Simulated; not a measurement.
# CH3Cl3HfS: one molecule under many settings

Aim: run CH3Cl3HfS under a spread of inputs, and see what each costs and gives.

Program: an electronic-structure code, Gaussian basis. Level of theory: the settings change from run to run. These are calculated values, not measurements.

### 1 The molecule

The structure was relaxed beforehand with PBE0-D4 in a triple-zeta def2 set. Hf takes a core potential in def2 sets; no spin-orbit term is included.

SMILES `C[S][Hf]([Cl])([Cl])[Cl]`, 9 atoms, charge 0, spin multiplicity 1.

Atoms are counted from 1 here; the program's logs count them from 0.

Bond lengths: C1–S2 1.829 Å, C1–H7 1.089 Å, C1–H8 1.098 Å, C1–H9 1.089 Å, S2–Hf3 2.386 Å, Hf3–Cl4 2.335 Å, Hf3–Cl5 2.320 Å, Hf3–Cl6 2.335 Å. Angles: S2–C1–H7 108.6°, S2–C1–H8 114.1°, S2–C1–H9 108.6°, H7–C1–H8 107.4°, H7–C1–H9 110.7°, H8–C1–H9 107.4°, C1–S2–Hf3 89.8°, S2–Hf3–Cl4 108.9°, S2–Hf3–Cl5 106.9°, S2–Hf3–Cl6 108.9°, Cl4–Hf3–Cl5 111.3°, Cl4–Hf3–Cl6 109.6°, Cl5–Hf3–Cl6 111.2°.

### 2 B2GP-PLYP/def2-SVP


in.yaml

```yaml
crystal:
  periodic: [false, false, false]
  atoms:
    - {symbol: C, position_ang: [-0.044410, -1.342095, 0.817494]}
    - {symbol: S, position_ang: [1.369106, -0.815092, -0.216170]}
    - {symbol: Hf, position_ang: [0.191121, 1.177339, -0.795162]}
    - {symbol: Cl, position_ang: [-1.808390, 0.592807, -1.850436]}
    - {symbol: Cl, position_ang: [1.570672, 2.386568, -2.215288]}
    - {symbol: Cl, position_ang: [-0.272359, 2.374267, 1.155712]}
    - {symbol: H, position_ang: [0.299101, -1.454136, 1.844276]}
    - {symbol: H, position_ang: [-0.881918, -0.632221, 0.826793]}
    - {symbol: H, position_ang: [-0.422922, -2.287436, 0.432781]}
basis:
  gaussian: {orbitals: def2-SVP}
hamiltonian: {xc: {name: B2GP-PLYP}}
accuracy: high
output: {forces: true}
```

Run with:

```
> dft run in.yaml --threads 4 --pin off --events-out ev --progress --plain --max-ram 11315MiB
```

Output, shortened:

```text
Functional definition: B2GP-PLYP
  name "B2GP-PLYP"
  cite "Karton, Tarnopolsky, Lamère, Schatz & Martin, J. Phys. Chem. A 112, 12868 (2008) doi:10.1021/jp801805p"
  cite "Becke, Phys. Rev. A 38, 3098 (1988) doi:10.1103/PhysRevA.38.3098"
  cite "Lee, Yang & Parr, Phys. Rev. B 37, 785 (1988) doi:10.1103/PhysRevB.37.785"
[...]
2883 factors; integrals over basis functions are off by at most 4.9e-8 eV
[...]
mean field -50750.41473774 eV, -1865.0433417452 hartree, gradient 7.8e-8 eV, S^2 0.000000; 0 other end points of the search recorded, 0 dependent functions left out
21 core orbitals not correlated: weight in the atoms' cores, before any rotation towards them, 1.000 or more for the frozen orbitals, at most 0.000 for the correlated occupied ones
reference -50750.41476100 eV, -1865.0433426002 hartree; 23, 23 occupied and 89, 89 virtual orbitals, 2883 factors
second order -28.31434373 eV of doubles, -0.00000000 eV of singles
[...]
Total energy: -50760.60792474 eV, -1865.4179344585 hartree
Atom 0 at    -0.044410    -1.342095     0.817494 Å, force    -0.055664     0.012847     0.018513 eV/Å
Atom 1 at     1.369106    -0.815092    -0.216170 Å, force     0.309026    -0.049568    -0.129104 eV/Å
Atom 2 at     0.191121     1.177339    -0.795162 Å, force     0.012691     0.030384    -0.022426 eV/Å
Atom 3 at    -1.808390     0.592807    -1.850436 Å, force    -0.208276    -0.062037    -0.122808 eV/Å
Atom 4 at     1.570672     2.386568    -2.215288 Å, force     0.147384     0.106992    -0.139468 eV/Å
Atom 5 at    -0.272359     2.374267     1.155712 Å, force    -0.040164     0.132856     0.206857 eV/Å
Atom 6 at     0.299101    -1.454136     1.844276 Å, force     0.037241    -0.048612     0.206776 eV/Å
Atom 7 at    -0.881918    -0.632221     0.826793 Å, force    -0.116016     0.069162     0.019374 eV/Å
Atom 8 at    -0.422922    -2.287436     0.432781 Å, force    -0.086222    -0.192023    -0.037713 eV/Å
Dipole moment:    -0.110018    -0.312880     0.241117 e Å
```

It took 33 s on 4 threads of Arm Neoverse V1, shared host; peak memory 0.78 GiB.

Largest force 0.339 eV/Å, dipole 1.97 D.

### 3 BHLYP/ANO-RCC-VTZP

Options: unrestricted orbitals.

in.yaml: that of step 2 with these lines changed.

```diff
@@ -13,5 +13,5 @@
 basis:
-  gaussian: {orbitals: def2-SVP}
-hamiltonian: {xc: {name: B2GP-PLYP}}
-accuracy: high
+  gaussian: {orbitals: ANO-RCC-VTZP}
+magnetization: {spin_polarized: true, initial_magnetization: 0}
+hamiltonian: {xc: {name: BHLYP}}
 output: {forces: true}
```

The command is unchanged.

Output, shortened:

```text
Functional definition: BHLYP
  name "BHLYP"
  cite "Becke, J. Chem. Phys. 98, 1372 (1993) doi:10.1063/1.464304"
  cite "Becke, Phys. Rev. A 38, 3098 (1988) doi:10.1103/PhysRevA.38.3098"
  cite "Lee, Yang & Parr, Phys. Rev. B 37, 785 (1988) doi:10.1103/PhysRevB.37.785"
[...]
2259 factors; integrals over basis functions are off by at most 1.1e-3 eV
[...]
mean field -459991.41150649 eV, -16904.3725794863 hartree, gradient 1.2e-5 eV, S^2 0.000000; 0 other end points of the search recorded, 0 dependent functions left out
[...]
reference -459991.41173477 eV, -16904.3725878755 hartree; 74, 74 occupied and 238, 238 virtual orbitals, 2259 factors
Total energy: -459991.41173477 eV, -16904.3725878755 hartree
Relativity: scalar
Atom 0 at    -0.044410    -1.342095     0.817494 Å, force    -0.330085    -0.199181     0.284375 eV/Å
Atom 1 at     1.369106    -0.815092    -0.216170 Å, force    -0.058439     0.191200    -0.084248 eV/Å
Atom 2 at     0.191121     1.177339    -0.795162 Å, force     0.058903     0.012448    -0.035155 eV/Å
Atom 3 at    -1.808390     0.592807    -1.850436 Å, force     0.118690     0.059121     0.047743 eV/Å
Atom 4 at     1.570672     2.386568    -2.215288 Å, force    -0.105800    -0.080308     0.100603 eV/Å
Atom 5 at    -0.272359     2.374267     1.155712 Å, force     0.027281    -0.046826    -0.130340 eV/Å
Atom 6 at     0.299101    -1.454136     1.844276 Å, force    -0.119839     0.018948    -0.328231 eV/Å
Atom 7 at    -0.881918    -0.632221     0.826793 Å, force     0.286919    -0.252880     0.003227 eV/Å
Atom 8 at    -0.422922    -2.287436     0.432781 Å, force     0.122370     0.297478     0.142026 eV/Å
Dipole moment:    -0.097398    -0.326374     0.242676 e Å
```

Wall time 93 s (4 threads of Arm Neoverse V1, shared host); peak memory 2.5 GiB.

Largest force 0.479 eV/Å, dipole 2.01 D, ⟨S²⟩ 0.000.

### 4 B3LYP5/def2-TZVPP

Options: coordinates scaled by 1.05, high accuracy.

in.yaml

```yaml
crystal:
  periodic: [false, false, false]
  atoms:
    - {symbol: C, position_ang: [-0.046630, -1.409200, 0.858368]}
    - {symbol: S, position_ang: [1.437561, -0.855847, -0.226979]}
    - {symbol: Hf, position_ang: [0.200677, 1.236206, -0.834920]}
    - {symbol: Cl, position_ang: [-1.898809, 0.622447, -1.942958]}
    - {symbol: Cl, position_ang: [1.649205, 2.505896, -2.326052]}
    - {symbol: Cl, position_ang: [-0.285977, 2.492981, 1.213498]}
    - {symbol: H, position_ang: [0.314056, -1.526843, 1.936489]}
    - {symbol: H, position_ang: [-0.926014, -0.663832, 0.868133]}
    - {symbol: H, position_ang: [-0.444068, -2.401807, 0.454420]}
basis:
  gaussian: {orbitals: def2-TZVPP}
hamiltonian: {xc: {name: B3LYP5}}
accuracy: high
output: {forces: true}
```

Same command.

Output, shortened:

```text
Functional definition: B3LYP5
  name "B3LYP5"
  cite "Stephens, Devlin, Chabalowski & Frisch, J. Phys. Chem. 98, 11623 (1994) doi:10.1021/j100096a001"
  cite "Becke, Phys. Rev. A 38, 3098 (1988) doi:10.1103/PhysRevA.38.3098"
  cite "Lee, Yang & Parr, Phys. Rev. B 37, 785 (1988) doi:10.1103/PhysRevB.37.785"
  cite "Vosko, Wilk & Nusair, Can. J. Phys. 58, 1200 (1980) doi:10.1139/p80-159"
[...]
4897 factors; integrals over basis functions are off by at most 1.2e-6 eV
[...]
mean field -50798.78682027 eV, -1866.8209829904 hartree, gradient 4.8e-8 eV, S^2 0.000000; 0 other end points of the search recorded, 0 dependent functions left out
[...]
reference -50798.78686748 eV, -1866.8209847253 hartree; 44, 44 occupied and 253, 253 virtual orbitals, 4897 factors
Total energy: -50798.78686748 eV, -1866.8209847253 hartree
Atom 0 at    -0.046630    -1.409200     0.858368 Å, force    -0.574132    -0.324286     0.483694 eV/Å
Atom 1 at     1.437561    -0.855847    -0.226979 Å, force    -1.544200     0.777674     0.326912 eV/Å
Atom 2 at     0.200677     1.236206    -0.834920 Å, force     0.051221     0.012902    -0.031154 eV/Å
Atom 3 at    -1.898809     0.622447    -1.942958 Å, force     1.167809     0.351849     0.616090 eV/Å
Atom 4 at     1.649205     2.505896    -2.326052 Å, force    -0.835879    -0.734181     0.860569 eV/Å
Atom 5 at    -0.285977     2.492981     1.213498 Å, force     0.266496    -0.693453    -1.147136 eV/Å
Atom 6 at     0.314056    -1.526843     1.936489 Å, force    -0.457697     0.179964    -1.589056 eV/Å
Atom 7 at    -0.926014    -0.663832     0.868133 Å, force     1.291770    -1.010237    -0.063721 eV/Å
Atom 8 at    -0.444068    -2.401807     0.454420 Å, force     0.634612     1.439768     0.543802 eV/Å
Dipole moment:    -0.075890    -0.354915     0.248585 e Å
```

Wall time 42 s (4 threads of Arm Neoverse V1, shared host); peak memory 2.6 GiB.

Largest force 1.760 eV/Å, dipole 2.11 D.

### 5 B97M-V/def2-TZVPP

in.yaml

```yaml
crystal:
  periodic: [false, false, false]
  atoms:
    - {symbol: C, position_ang: [-0.044410, -1.342095, 0.817494]}
    - {symbol: S, position_ang: [1.369106, -0.815092, -0.216170]}
    - {symbol: Hf, position_ang: [0.191121, 1.177339, -0.795162]}
    - {symbol: Cl, position_ang: [-1.808390, 0.592807, -1.850436]}
    - {symbol: Cl, position_ang: [1.570672, 2.386568, -2.215288]}
    - {symbol: Cl, position_ang: [-0.272359, 2.374267, 1.155712]}
    - {symbol: H, position_ang: [0.299101, -1.454136, 1.844276]}
    - {symbol: H, position_ang: [-0.881918, -0.632221, 0.826793]}
    - {symbol: H, position_ang: [-0.422922, -2.287436, 0.432781]}
basis:
  gaussian: {orbitals: def2-TZVPP}
hamiltonian: {xc: {name: B97M-V}}
```

The command is unchanged.

Output, shortened:

```text
Functional definition: B97M-V
  name "B97M-V"
  cite "Mardirossian & Head-Gordon, J. Chem. Phys. 142, 074111 (2015) doi:10.1063/1.4907719"
  cite "Becke, J. Chem. Phys. 107, 8554 (1997) doi:10.1063/1.475007"
  cite "Vydrov & Van Voorhis, J. Chem. Phys. 133, 244103 (2010) doi:10.1063/1.3521275"
  # Of w^i u^j: cxij and so on, Table III.
[...]
  gx(w, u) = cx00 + cx01*u + cx02*u^2 + (cx10 + cx11*u)*w
  gss(w, u) = css00 + css02*u^2 + css10*w + (css32*w^3 + css42*w^4)*u^2
  gos(w, u) = cos00 + cos01*u + cos03*u^3 + cos10*w + cos32*w^3*u^2
[...]
      + integral(e_c_pw_mod_opposite_spin*gos(b97_w_opposite, b97_u_opposite)) + vv10(b, c)
1881 factors; their error is unknown
[...]
mean field -50794.24440814 eV, -1866.6540524237 hartree, gradient 1.5e-5 eV, S^2 0.000000; 0 other end points of the search recorded, 0 dependent functions left out
reference -50794.24447253 eV, -1866.6540547901 hartree; 44, 44 occupied and 253, 253 virtual orbitals, 1881 factors
Total energy: -50794.24447253 eV, -1866.6540547901 hartree
```

Wall time 23 s (4 threads of Arm Neoverse V1, shared host); peak memory 0.7 GiB.

### 6 r2SCANh/def2-SVPD

Options: coordinates scaled by 1.12, finite nuclei, D3(BJ) with three-body dispersion, high accuracy.

in.yaml

```yaml
crystal:
  periodic: [false, false, false]
  atoms:
    - {symbol: C, position_ang: [-0.049739, -1.503147, 0.915593]}
    - {symbol: S, position_ang: [1.533398, -0.912903, -0.242111]}
    - {symbol: Hf, position_ang: [0.214055, 1.318620, -0.890581]}
    - {symbol: Cl, position_ang: [-2.025397, 0.663944, -2.072488]}
    - {symbol: Cl, position_ang: [1.759152, 2.672956, -2.481122]}
    - {symbol: Cl, position_ang: [-0.305042, 2.659179, 1.294398]}
    - {symbol: H, position_ang: [0.334994, -1.628633, 2.065589]}
    - {symbol: H, position_ang: [-0.987749, -0.708088, 0.926008]}
    - {symbol: H, position_ang: [-0.473672, -2.561928, 0.484715]}
basis:
  gaussian: {orbitals: def2-SVPD, nuclear_model: gaussian}
hamiltonian: {xc: {name: r2SCANh}, dispersion: d3bjatm}
accuracy: high
```

The command is unchanged.

Output, shortened:

```text
Functional definition: r2SCANh
  name "r2SCANh"
  cite "Bursch, Neugebauer, Ehlert & Grimme, J. Chem. Phys. 156, 134105 (2022) doi:10.1063/5.0086040"
  cite "Furness, Kaplan, Ning, Perdew & Sun, J. Phys. Chem. Lett. 11, 8208 (2020) doi:10.1021/acs.jpclett.0c02405"
  cite "Furness, Kaplan, Ning, Perdew & Sun, J. Phys. Chem. Lett. 11, 9248 (2020) doi:10.1021/acs.jpclett.0c03077"
  parent r2scan
[...]
3684 factors; integrals over basis functions are off by at most 3.8e-9 eV
[...]
mean field -50782.31637295 eV, -1866.2157052156 hartree, gradient 5.9e-8 eV, S^2 0.000000; 0 other end points of the search recorded, 0 dependent functions left out
reference -50782.31637412 eV, -1866.2157052586 hartree; 44, 44 occupied and 143, 143 virtual orbitals, 3684 factors
Total energy: -50782.41965126 eV, -1866.2195006235 hartree
```

Wall time 35 s (4 threads of Arm Neoverse V1, shared host); peak memory 1.4 GiB.

(Continued in part 2 of 2.)
